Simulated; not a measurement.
# SrMg3: energies, forces and stress near the listed structure

Aim: see how energy, forces, stress and gap of SrMg3 answer to moves of single atoms, swapped elements, distortions that keep the symmetry. Nothing is relaxed unless a step says so.

Computed with an electronic-structure code (DFT PBEsol, scalar-relativistic, plane waves, PAW, unless a step's input says otherwise).

## (1) The starting structure

Symmetry: P-6m2, No. 187, hexagonal system. The conventional cell has a = 3.569 Å, b = 3.569 Å, c = 10.942 Å, α = 90.00°, β = 90.00°, γ = 120.00°. Sr (site symmetry -6m2) has 6 Sr at 3.57 Å and 6 Mg at 3.62 Å as nearest neighbours. Around Mg (site symmetry -6m2) lie 12 Mg at 3.24 to 3.57 Å. Mg (site symmetry 3m) has 9 Mg at 3.24 to 3.57 Å and 3 Sr at 3.62 Å as nearest neighbours.

Structure file:

```cif
data_structure
_symmetry_space_group_name_H-M 'P 1'
_symmetry_Int_Tables_number 1
_cell_length_a 3.5687
_cell_length_b 3.5687
_cell_length_c 10.9424
_cell_angle_alpha 90.000
_cell_angle_beta 90.000
_cell_angle_gamma 120.000
_cell_volume 120.69
loop_
_atom_site_label
_atom_site_type_symbol
_atom_site_fract_x
_atom_site_fract_y
_atom_site_fract_z
_atom_site_occupancy
Sr1 Sr 0.66667 0.33333 0.50000 1
Mg1 Mg 0.66667 0.33333 0.00000 1
Mg2 Mg 0.00000 0.00000 0.22818 1
Mg3 Mg 0.00000 0.00000 0.77182 1
```

The structure comes from the Materials Project (structure only).

## (2) A single atom displaced

The change: atom 3 (Mg) moved by 0.09 Å.

Input file input.yaml:

```yaml
crystal:
  lattice:
    - [3.5686817661, 0.0, 0.0]
    - [-1.7843408831, 3.0905690675, 0.0]
    - [0.0, 0.0, 10.942393]
  atoms:
    - { symbol: Sr, position: [0.66666667, 0.33333333, 0.5] }
    - { symbol: Mg, position: [0.66666667, 0.33333333, 0.0] }
    - { symbol: Mg, position: [0.0196518432, 0.0102117116, 0.2342490564] }
    - { symbol: Mg, position: [0.0, 0.0, 0.77182] }
basis:
  ecutwfc: 420
kpoints:
  mp_grid: { grid: [12, 12, 4] }
hamiltonian:
  xc: pbesol
scf:
  occupations: { method: gaussian, width: 0.1 }
output:
  forces: true
  stress: true
  eigenvalues: true
```

Run with:

```console
> dft run input.yaml --threads 1 --pin off --max-ram 1331MiB --backend cpu --events-out ev --progress --plain --runs-dir out
```

Output, cut to the lines that bear on the results:

```text
Warning: RAYON_NUM_THREADS=1 ignored (pool sized by the plan → 1); use --threads N
[...]
Pseudopotentials: kind: paw
Pseudopotential: Sr, paw, valence charge 10, recommended cutoff 420 eV (normal), Sr.paw
Pseudopotential: Mg, paw, valence charge 10, recommended cutoff 420 eV (normal), Mg.paw
Functional definition: PBEsol
[...]
Crystal: 4 atoms, lattice volume = 120.686 Å³
Basis set: ecut = 420 eV, 2311 PW (Γ), exchange–correlation on 48×48×150 points (8 copies of the dense FFT grid, shifted against one another)
Bands: 24, of which v1, the nominal top of the filled ones, is band 20 counted from 1 (19 counted from 0)
Symmetry: 1 space group operations
Space group: P1 (ITA 1), of the structure as read, at distance tolerance 4.9e-5 Å
k-points: 292 of 576 (time reversal used)
[...]
SCF iter   1: F=—  HF=-9227.772710 eV  |F-HF|=—  |Δ(HF+E_count)|=         —  Δρ=2.95e-3  dr2=1.61e-1  ethr=1.77e-3  ⟨swp⟩=6.7  Hψ=35682  notcnv=0
[...]
SCF iter   8: F=-9227.761296 eV  HF=-9227.761296 eV  |F-HF|=7.66e-9  |Δ(HF+E_count)|=   5.29e-8  Δρ=1.23e-6  dr2=8.03e-9  ethr=2.50e-10  ⟨swp⟩=6.0  Hψ=29771  notcnv=0
[...]
SCF converged after 8 iterations
Free energy (F): -9227.761296 eV
[...]
E sigma→0 (E₀):  -9227.755445 eV
Entropy (-TS):   -0.011702 eV (-2.925 meV/atom)
Fermi energy:    5.328290 eV
[...]
--- Forces (eV/Å), atoms counted from 1 ---
  atom   1  Sr     0.01911197     0.01153008     0.07815292
  atom   2  Mg     0.01617232     0.00974827     0.06352329
  atom   3  Mg    -0.03572334    -0.02154720    -0.21384402
  atom   4  Mg     0.00043893     0.00026863     0.07216588
[...]
--- Stress (GPa, compression-positive) ---
       -0.683515       0.075581       0.008742
        0.075581      -0.775609       0.005272
        0.008742       0.005272      -0.945655
  P = ⅓ Tr σ = -0.8016 GPa (-8.016 kbar)
--- Band table (eV; the first three rows and the last of 292) ---
  k-point 0: bands = ["-70.5520", "-70.4907", "-70.4865", "-37.4929", "-37.4911", "-37.4906", "-37.4322", "-37.4322", "-37.4285", "-37.4279", "-37.4260", "-37.4214", "-30.4503", "-12.4943", "-12.1465", "-12.1452", "-0.4708", "0.8852", "1.5635", "4.4451", "4.9287", "8.2755", "8.4546", "8.4591"]
[...]
```

Wall time 1.7 min (1 thread of an x86-64 CPU, shared host); peak memory 0.84 GiB.

## (3) One atom moved

The change: atom 4 (Mg) moved by 0.38 Å.

input.yaml: that of step 2 with these lines changed.

```diff
@@ -8,4 +8,4 @@
     - { symbol: Mg, position: [0.66666667, 0.33333333, 0.0] }
-    - { symbol: Mg, position: [0.0196518432, 0.0102117116, 0.2342490564] }
-    - { symbol: Mg, position: [0.0, 0.0, 0.77182] }
+    - { symbol: Mg, position: [0.0, 0.0, 0.22818] }
+    - { symbol: Mg, position: [0.0606684387, 0.1213368774, 0.77182] }
 basis:
```

Run with:

```console
> dft run input.yaml --threads 1 --pin off --max-ram 1331MiB --backend cpu --events-out ev --progress --plain --runs-dir out
```

Output, cut to the lines that bear on the results:

```text
Warning: RAYON_NUM_THREADS=1 ignored (pool sized by the plan → 1); use --threads N
[...]
[... 4 set-up lines as earlier in the session ...]
[...]
Crystal: 4 atoms, lattice volume = 120.686 Å³
Basis set: ecut = 420 eV, 2311 PW (Γ), exchange–correlation on 48×48×150 points (8 copies of the dense FFT grid, shifted against one another)
Bands: 24, of which v1, the nominal top of the filled ones, is band 20 counted from 1 (19 counted from 0)
Symmetry: 2 space group operations
Space group: Cm (ITA 8), of the structure as read, at distance tolerance 4.9e-5 Å
k-points: 164 of 576 (time reversal used)
[...]
SCF iter   1: F=—  HF=-9227.748137 eV  |F-HF|=—  |Δ(HF+E_count)|=         —  Δρ=2.99e-3  dr2=1.69e-1  ethr=1.77e-3  ⟨swp⟩=6.8  Hψ=20096  notcnv=0
[...]
SCF iter   8: F=-9227.736406 eV  HF=-9227.736406 eV  |F-HF|=9.06e-9  |Δ(HF+E_count)|=   5.56e-8  Δρ=1.21e-6  dr2=9.63e-9  ethr=2.50e-10  ⟨swp⟩=6.0  Hψ=16947  notcnv=0
[...]
SCF converged after 8 iterations
Free energy (F): -9227.736406 eV
[...]
E sigma→0 (E₀):  -9227.730469 eV
Entropy (-TS):   -0.011874 eV (-2.968 meV/atom)
Fermi energy:    5.335748 eV
[...]
--- Forces (eV/Å), atoms counted from 1 ---
  atom   1  Sr    -0.00000000     0.07169699    -0.03324433
  atom   2  Mg    -0.00000000     0.07886164     0.04670508
  atom   3  Mg    -0.00000000     0.00414967    -0.05576622
  atom   4  Mg     0.00000000    -0.15470835     0.04230534
[...]
--- Stress (GPa, compression-positive) ---
       -0.220445       0.000000      -0.000000
        0.000000      -1.313195       0.036996
       -0.000000       0.036996      -0.700589
  P = ⅓ Tr σ = -0.7447 GPa (-7.447 kbar)
--- Band table (eV; the first three rows and the last of 164) ---
[... band rows left out ...]
[...]
```

Wall time 57 s (1 thread of an x86-64 CPU, shared host); peak memory 0.61 GiB.

## (4) A distortion that keeps the symmetry

What differs from the listed cell: strain xx, yy, zz, yz, xz, xy = +4.4, +4.4, +2.9, +0.0, +0.0, +0.0 %; atoms moved by 0.10 Å root mean square, at most 0.14 Å.

Input file input.yaml:

```yaml
crystal:
  lattice:
    - [3.7273810442, 0.0, 0.0]
    - [-1.8636905222, 3.2280066739, 0.0]
    - [0.0, 0.0, 11.2648653217]
  atoms:
    - { symbol: Sr, position: [0.66666667, 0.33333333, 0.5] }
    - { symbol: Mg, position: [0.66666667, 0.33333333, 0.0] }
    - { symbol: Mg, position: [0.0, 0.0, 0.2152558292] }
    - { symbol: Mg, position: [0.0, 0.0, 0.7847441708] }
basis:
  ecutwfc: 420
kpoints:
  mp_grid: { grid: [15, 15, 4] }
hamiltonian:
  xc: pbesol
scf:
  occupations: { method: gaussian, width: 0.1 }
output:
  forces: true
  stress: true
  eigenvalues: true
```

Run with:

```console
> dft run input.yaml --threads 1 --pin off --max-ram 1331MiB --backend cpu --events-out ev --progress --plain --runs-dir out
```

Output, cut to the lines that bear on the results:

```text
Warning: RAYON_NUM_THREADS=1 ignored (pool sized by the plan → 1); use --threads N
[...]
[... 4 set-up lines as earlier in the session ...]
[...]
Crystal: 4 atoms, lattice volume = 135.539 Å³
Basis set: ecut = 420 eV, 2677 PW (Γ), exchange–correlation on 50×50×160 points (8 copies of the dense FFT grid, shifted against one another)
Bands: 24, of which v1, the nominal top of the filled ones, is band 20 counted from 1 (19 counted from 0)
Symmetry: 12 space group operations
Space group: P-6m2 (ITA 187), of the structure as read, at distance tolerance 5.1e-5 Å
k-points: 81 of 900 (time reversal used)
[...]
SCF iter   1: F=—  HF=-9227.590120 eV  |F-HF|=—  |Δ(HF+E_count)|=         —  Δρ=2.06e-3  dr2=6.87e-2  ethr=1.77e-3  ⟨swp⟩=7.0  Hψ=10463  notcnv=0
[...]
SCF iter   7: F=-9227.587146 eV  HF=-9227.587146 eV  |F-HF|=7.91e-9  |Δ(HF+E_count)|=   4.96e-9  Δρ=2.75e-6  dr2=1.57e-8  ethr=2.50e-10  ⟨swp⟩=6.9  Hψ=9507  notcnv=0
[...]
SCF converged after 7 iterations
Free energy (F): -9227.587146 eV
[...]
E sigma→0 (E₀):  -9227.579036 eV
Entropy (-TS):   -0.016220 eV (-4.055 meV/atom)
Fermi energy:    4.510972 eV
[...]
--- Forces (eV/Å), atoms counted from 1 ---
  atom   1  Sr     0.00000000     0.00000000     0.00000000
  atom   2  Mg     0.00000000     0.00000000     0.00000000
  atom   3  Mg     0.00000000    -0.00000000     0.20973637
  atom   4  Mg     0.00000000    -0.00000000    -0.20973637
[...]
--- Stress (GPa, compression-positive) ---
       -2.175860       0.000000       0.000000
        0.000000      -2.175860      -0.000000
        0.000000      -0.000000      -2.861881
  P = ⅓ Tr σ = -2.4045 GPa (-24.045 kbar)
--- Band table (eV; the first three rows and the last of 81) ---
[... band rows left out ...]
[...]
```

Wall time 33 s (1 thread of an x86-64 CPU, shared host); peak memory 0.49 GiB.

## (5) One element swapped, cell strained: Mg → Ba, first probe

The change: Ba takes all sites of Mg, and lengths are scaled by 1.216 as a first guess of the size; strain xx, yy, zz, yz, xz, xy = -0.4, -0.4, -0.4, +0.0, +0.0, +0.0 %.

Input file input.yaml:

```yaml
crystal:
  lattice:
    - [4.3221942998, 0.0, 0.0]
    - [-2.16109715, 3.7431300638, 0.0]
    - [0.0, 0.0, 13.25283445]
  atoms:
    - { symbol: Sr, position: [0.66666667, 0.33333333, 0.5] }
    - { symbol: Ba, position: [0.66666667, 0.33333333, 0.0] }
    - { symbol: Ba, position: [0.0, 0.0, 0.22818] }
    - { symbol: Ba, position: [0.0, 0.0, 0.77182] }
basis:
  ecutwfc: 420
kpoints:
  mp_grid: { grid: [6, 6, 2] }
hamiltonian:
  xc: pbesol
scf:
  occupations: { method: gaussian, width: 0.1 }
output:
  forces: true
  stress: true
  eigenvalues: true
```

Run with:

```console
> dft run input.yaml --threads 1 --pin off --max-ram 1331MiB --backend cpu --events-out ev --progress --plain --runs-dir out
```

Output, cut to the lines that bear on the results:

```text
Warning: RAYON_NUM_THREADS=1 ignored (pool sized by the plan → 1); use --threads N
[...]
[... 2 set-up lines as earlier in the session ...]
Pseudopotential: Ba, paw, valence charge 10, recommended cutoff 420 eV (normal), Ba.paw
[... 1 set-up line as earlier in the session ...]
[...]
Crystal: 4 atoms, lattice volume = 214.411 Å³
Basis set: ecut = 420 eV, 4239 PW (Γ), exchange–correlation on 60×60×180 points (8 copies of the dense FFT grid, shifted against one another)
Bands: 24, of which v1, the nominal top of the filled ones, is band 20 counted from 1 (19 counted from 0)
[... 1 set-up line as earlier in the session ...]
Space group: P-6m2 (ITA 187), of the structure as read, at distance tolerance 6.0e-5 Å
k-points: 14 of 72 (time reversal used)
[...]
SCF iter   1: F=—  HF=-21079.792077 eV  |F-HF|=—  |Δ(HF+E_count)|=         —  Δρ=2.43e-3  dr2=7.59e-2  ethr=1.77e-3  ⟨swp⟩=8.4  Hψ=1776  notcnv=0
[...]
SCF iter   7: F=-21079.785661 eV  HF=-21079.785661 eV  |F-HF|=2.01e-8  |Δ(HF+E_count)|=   2.98e-7  Δρ=3.29e-6  dr2=4.59e-8  ethr=2.50e-10  ⟨swp⟩=7.1  Hψ=2165  notcnv=0
[...]
SCF converged after 7 iterations
Free energy (F): -21079.785661 eV
[...]
E sigma→0 (E₀):  -21079.768719 eV
Entropy (-TS):   -0.033885 eV (-8.471 meV/atom)
Fermi energy:    6.532678 eV
[...]
--- Forces (eV/Å), atoms counted from 1 ---
  atom   1  Sr     0.00000000     0.00000000     0.00000000
  atom   2  Ba    -0.00000000    -0.00000000     0.00000000
  atom   3  Ba     0.00000000     0.00000000     0.42073034
  atom   4  Ba     0.00000000    -0.00000000    -0.42073034
[...]
--- Stress (GPa, compression-positive) ---
       -0.001478      -0.000000       0.000000
       -0.000000      -0.001478       0.000000
        0.000000       0.000000       1.071808
  P = ⅓ Tr σ = 0.3563 GPa (3.563 kbar)
--- Band table (eV; the first three rows and the last of 14) ---
[... band rows left out ...]
[...]
```

Wall time 12 s (1 thread of an x86-64 CPU, shared host); peak memory 0.41 GiB.

## (6) One element swapped, cell strained: Mg → Ba

input.yaml: that of step 5 with these lines changed.

```diff
@@ -13,3 +13,3 @@
 kpoints:
-  mp_grid: { grid: [6, 6, 2] }
+  mp_grid: { grid: [12, 12, 4] }
 hamiltonian:
@@ -22 +22,6 @@
   eigenvalues: true
+  populations: true
+  write_density: true
+  write_potential: true
+  elf: true
+  volumetric_format: npy
```

Run with:

```console
> dft run input.yaml --threads 1 --pin off --max-ram 1331MiB --backend cpu --events-out ev --progress --plain --runs-dir out
```

Output, cut to the lines that bear on the results:

```text
Warning: RAYON_NUM_THREADS=1 ignored (pool sized by the plan → 1); use --threads N
[...]
[... 4 set-up lines as earlier in the session ...]
[...]
Crystal: 4 atoms, lattice volume = 214.411 Å³
Basis set: ecut = 420 eV, 4239 PW (Γ), exchange–correlation on 60×60×180 points (8 copies of the dense FFT grid, shifted against one another)
Bands: 24, of which v1, the nominal top of the filled ones, is band 20 counted from 1 (19 counted from 0)
[... 2 set-up lines as earlier in the session ...]
k-points: 57 of 576 (time reversal used)
[...]
SCF converged after 7 iterations
Free energy (F): -21079.802906 eV
[...]
E sigma→0 (E₀):  -21079.786524 eV
Entropy (-TS):   -0.032764 eV (-8.191 meV/atom)
Fermi energy:    6.543770 eV
[...]
--- Forces (eV/Å), atoms counted from 1 ---
  atom   1  Sr     0.00000000     0.00000000     0.00000000
  atom   2  Ba     0.00000000     0.00000000     0.00000000
  atom   3  Ba     0.00000000     0.00000000     0.45023635
  atom   4  Ba     0.00000000     0.00000000    -0.45023635
[...]
--- Stress (GPa, compression-positive) ---
        0.015941      -0.000000       0.000000
       -0.000000       0.015941       0.000000
        0.000000       0.000000       1.089279
  P = ⅓ Tr σ = 0.3737 GPa (3.737 kbar)
--- Band table (eV; the first three rows and the last of 57) ---
[... band rows left out ...]
[...]
--- Löwdin populations: 4 sites ---
  site symbol       q [e]
     0     Sr      9.4810
     1     Ba      9.2315
     2     Ba      9.3062
     3     Ba      9.3062
  spilling = 0.066878 (of n_electrons = 40.000000)
```

Wall time 60 s (1 thread of an x86-64 CPU, shared host); peak memory 0.55 GiB.

By site:

```csv
atom,Löwdin electrons
Sr1,9.48
Ba2,9.23
Ba3,9.31
Ba4,9.31
```

The Löwdin counts miss 2.68 of the 40 electrons, which the atomic orbitals do not span, so they are no charges.

Density in a lattice plane of the grid's cell (edges 4.32 and 13.25 Å, at 0.333 of the third edge), which holds Sr and Ba.

Ten even steps from '0' (0.04 e/Å³) to '9' (2.51 e/Å³):
```
00003541
00000000
00000000
00000000
00000000
00000000
00000000
00000000
00002751
00006793
00002751
00000000
00000000
00000000
00000000
00000000
00000000
00000000
00003541
00015133
```
Columns run along the first of these edges and rows up along the second, over one cell in 8 and 20 even steps from the bottom left corner. Atoms in the plane (fractional): Sr at (0.67, 0.50), Ba at (0.67, 0.00).

ELF in the same plane.

Ten even steps from '0' (0.04) to '9' (0.86):
```
12139998
12212441
11111221
25411431
25411431
01102441
21123233
24410100
03208995
02129159
03208995
24410100
21123233
01102441
25411431
25411431
11111221
12212441
12139998
21169029
```
Columns run along the first of these edges and rows up along the second, over one cell in 8 and 20 even steps from the bottom left corner. Atoms in the plane (fractional): Sr at (0.67, 0.50), Ba at (0.67, 0.00).

Both are smooth fields of the valence electrons: close to the nuclei they are not physical.

Outside the cores ELF peaks at 0.69 between the atoms, 2.8 Å from Ba.

## (7) A change within the space group

The change: strain xx, yy, zz, yz, xz, xy = +1.7, +1.7, +10.7, +0.0, +0.0, +0.0 %; atoms moved by 0.25 Å root mean square, at most 0.35 Å.

Input file input.yaml:

```yaml
crystal:
  lattice:
    - [3.628599933, 0.0, 0.0]
    - [-1.8142999665, 3.1424597221, 0.0]
    - [0.0, 0.0, 12.1109311485]
  atoms:
    - { symbol: Sr, position: [0.66666667, 0.33333333, 0.5] }
    - { symbol: Mg, position: [0.66666667, 0.33333333, 0.0] }
    - { symbol: Mg, position: [0.0, 0.0, 0.195869573] }
    - { symbol: Mg, position: [0.0, 0.0, 0.804130427] }
basis:
  ecutwfc: 420
kpoints:
  mp_grid: { grid: [15, 15, 4] }
hamiltonian:
  xc: pbesol
scf:
  occupations: { method: gaussian, width: 0.1 }
output:
  forces: true
  stress: true
  eigenvalues: true
```

Run with:

```console
> dft run input.yaml --threads 1 --pin off --max-ram 1331MiB --backend cpu --events-out ev --progress --plain --runs-dir out
```

Output, cut to the lines that bear on the results:

```text
Warning: RAYON_NUM_THREADS=1 ignored (pool sized by the plan → 1); use --threads N
[...]
[... 4 set-up lines as earlier in the session ...]
[...]
Crystal: 4 atoms, lattice volume = 138.098 Å³
Basis set: ecut = 420 eV, 2657 PW (Γ), exchange–correlation on 50×50×162 points (8 copies of the dense FFT grid, shifted against one another)
Bands: 24, of which v1, the nominal top of the filled ones, is band 20 counted from 1 (19 counted from 0)
[... 1 set-up line as earlier in the session ...]
Space group: P-6m2 (ITA 187), of the structure as read, at distance tolerance 5.2e-5 Å
k-points: 81 of 900 (time reversal used)
[...]
SCF iter   1: F=—  HF=-9227.321889 eV  |F-HF|=—  |Δ(HF+E_count)|=         —  Δρ=2.56e-3  dr2=1.73e-1  ethr=1.77e-3  ⟨swp⟩=7.3  Hψ=10529  notcnv=0
[...]
SCF iter   8: F=-9227.313503 eV  HF=-9227.313503 eV  |F-HF|=2.60e-8  |Δ(HF+E_count)|=   8.99e-9  Δρ=1.38e-6  dr2=2.73e-8  ethr=2.50e-10  ⟨swp⟩=4.0  Hψ=6167  notcnv=0
[...]
SCF converged after 8 iterations
Free energy (F): -9227.313503 eV
[...]
E sigma→0 (E₀):  -9227.306979 eV
Entropy (-TS):   -0.013048 eV (-3.262 meV/atom)
Fermi energy:    4.362001 eV
[...]
--- Forces (eV/Å), atoms counted from 1 ---
  atom   1  Sr     0.00000000     0.00000000     0.00000000
  atom   2  Mg    -0.00000000     0.00000000     0.00000000
  atom   3  Mg     0.00000000    -0.00000000     0.43526233
  atom   4  Mg     0.00000000    -0.00000000    -0.43526233
[...]
--- Stress (GPa, compression-positive) ---
       -1.481819       0.000000       0.000000
       -0.000000      -1.481819       0.000000
        0.000000       0.000000      -3.458886
  P = ⅓ Tr σ = -2.1408 GPa (-21.408 kbar)
--- Band table (eV; the first three rows and the last of 81) ---
[... band rows left out ...]
[...]
```

Wall time 38 s (1 thread of an x86-64 CPU, shared host); peak memory 0.49 GiB.

## (8) Substitution of an element, cell strained: Sr → Be, first probe

Against the listed cell: Be takes all sites of Sr, and lengths are scaled by 0.904 as a first guess of the size; strain xx, yy, zz, yz, xz, xy = +1.6, +1.6, +0.1, +0.0, +0.0, +0.0 %; atoms moved by 0.03 Å root mean square, at most 0.04 Å.

Input file input.yaml:

```yaml
crystal:
  lattice:
    - [3.2780897267, 0.0, 0.0]
    - [-1.6390448634, 2.8389089792, 0.0]
    - [0.0, 0.0, 9.9030117406]
  atoms:
    - { symbol: Be, position: [0.66666667, 0.33333333, 0.5] }
    - { symbol: Mg, position: [0.66666667, 0.33333333, 0.0] }
    - { symbol: Mg, position: [0.0, 0.0, 0.2243027488] }
    - { symbol: Mg, position: [0.0, 0.0, 0.7756972512] }
basis:
  ecutwfc: 420
kpoints:
  mp_grid: { grid: [6, 6, 2] }
hamiltonian:
  xc: pbesol
scf:
  occupations: { method: gaussian, width: 0.1 }
output:
  forces: true
  stress: true
  eigenvalues: true
```

Run with:

```console
> dft run input.yaml --threads 1 --pin off --max-ram 1331MiB --backend cpu --events-out ev --progress --plain --runs-dir out
```

Output, cut to the lines that bear on the results:

```text
[...]
SCF converged after 7 iterations
Free energy (F): -5824.063246 eV
[...]
E sigma→0 (E₀):  -5824.059825 eV
Entropy (-TS):   -0.006840 eV (-1.710 meV/atom)
Fermi energy:    4.335636 eV
[...]
--- Forces (eV/Å), atoms counted from 1 ---
  atom   1  Be    -0.00000000     0.00000000     0.00000000
  atom   2  Mg    -0.00000000     0.00000000     0.00000000
  atom   3  Mg     0.00000000    -0.00000000     1.19978497
  atom   4  Mg     0.00000000    -0.00000000    -1.19978497
[...]
--- Stress (GPa, compression-positive) ---
       -4.356160      -0.000000       0.000000
       -0.000000      -4.356160       0.000000
        0.000000       0.000000      -2.938562
  P = ⅓ Tr σ = -3.8836 GPa (-38.836 kbar)
--- Band table (eV; the first three rows and the last of 14) ---
  k-point 0: bands = ["-71.3165", "-71.3165", "-71.0208", "-38.2655", "-38.2634", "-38.2456", "-38.2456", "-38.2455", "-38.2455", "-37.9686", "-37.9511", "-37.9511", "-2.4635", "-0.8090", "-0.7159", "3.1938", "3.8751", "9.7255", "10.9461", "11.3526"]
[...]
```

Run time: 4.1 s. Hardware: 1 thread of an x86-64 CPU, shared host; peak memory 0.34 GiB.

## (9) Results

| step | case | energy (meV/atom) | pressure (GPa) | largest force (eV/Å) | gap on the mesh (eV) |
| --- | --- | --- | --- | --- | --- |
| 2 | a single atom displaced | +0.0 | -0.8 | 0.22 | 0.00 |
| 3 | one atom moved | +6.2 | -0.7 | 0.16 | 0.00 |
| 4 | a distortion that keeps the symmetry | +44.1* | -2.4 | 0.21 | 0.00 |
| 6 | one element swapped, cell strained: Mg → Ba | n/a | 0.4 | 0.45 | 0.00 |
| 7 | a change within the space group | +112.1* | -2.1 | 0.44 | 0.00 |

Energies are counted from step 2, with the smearing taken to zero; a star marks another k mesh, which can shift energies by itself, so starred rows don't rank against the others. Other atoms or functionals have another zero of energy (n/a). A gap of 0.00 means none on the mesh at this level.

What this shows: Among the distorted cells of the listed formula and level the largest force, 0.44 eV/Å, comes in step 7, shared by 2 atoms. The distorted cells of the listed formula and level show no gap on the mesh.
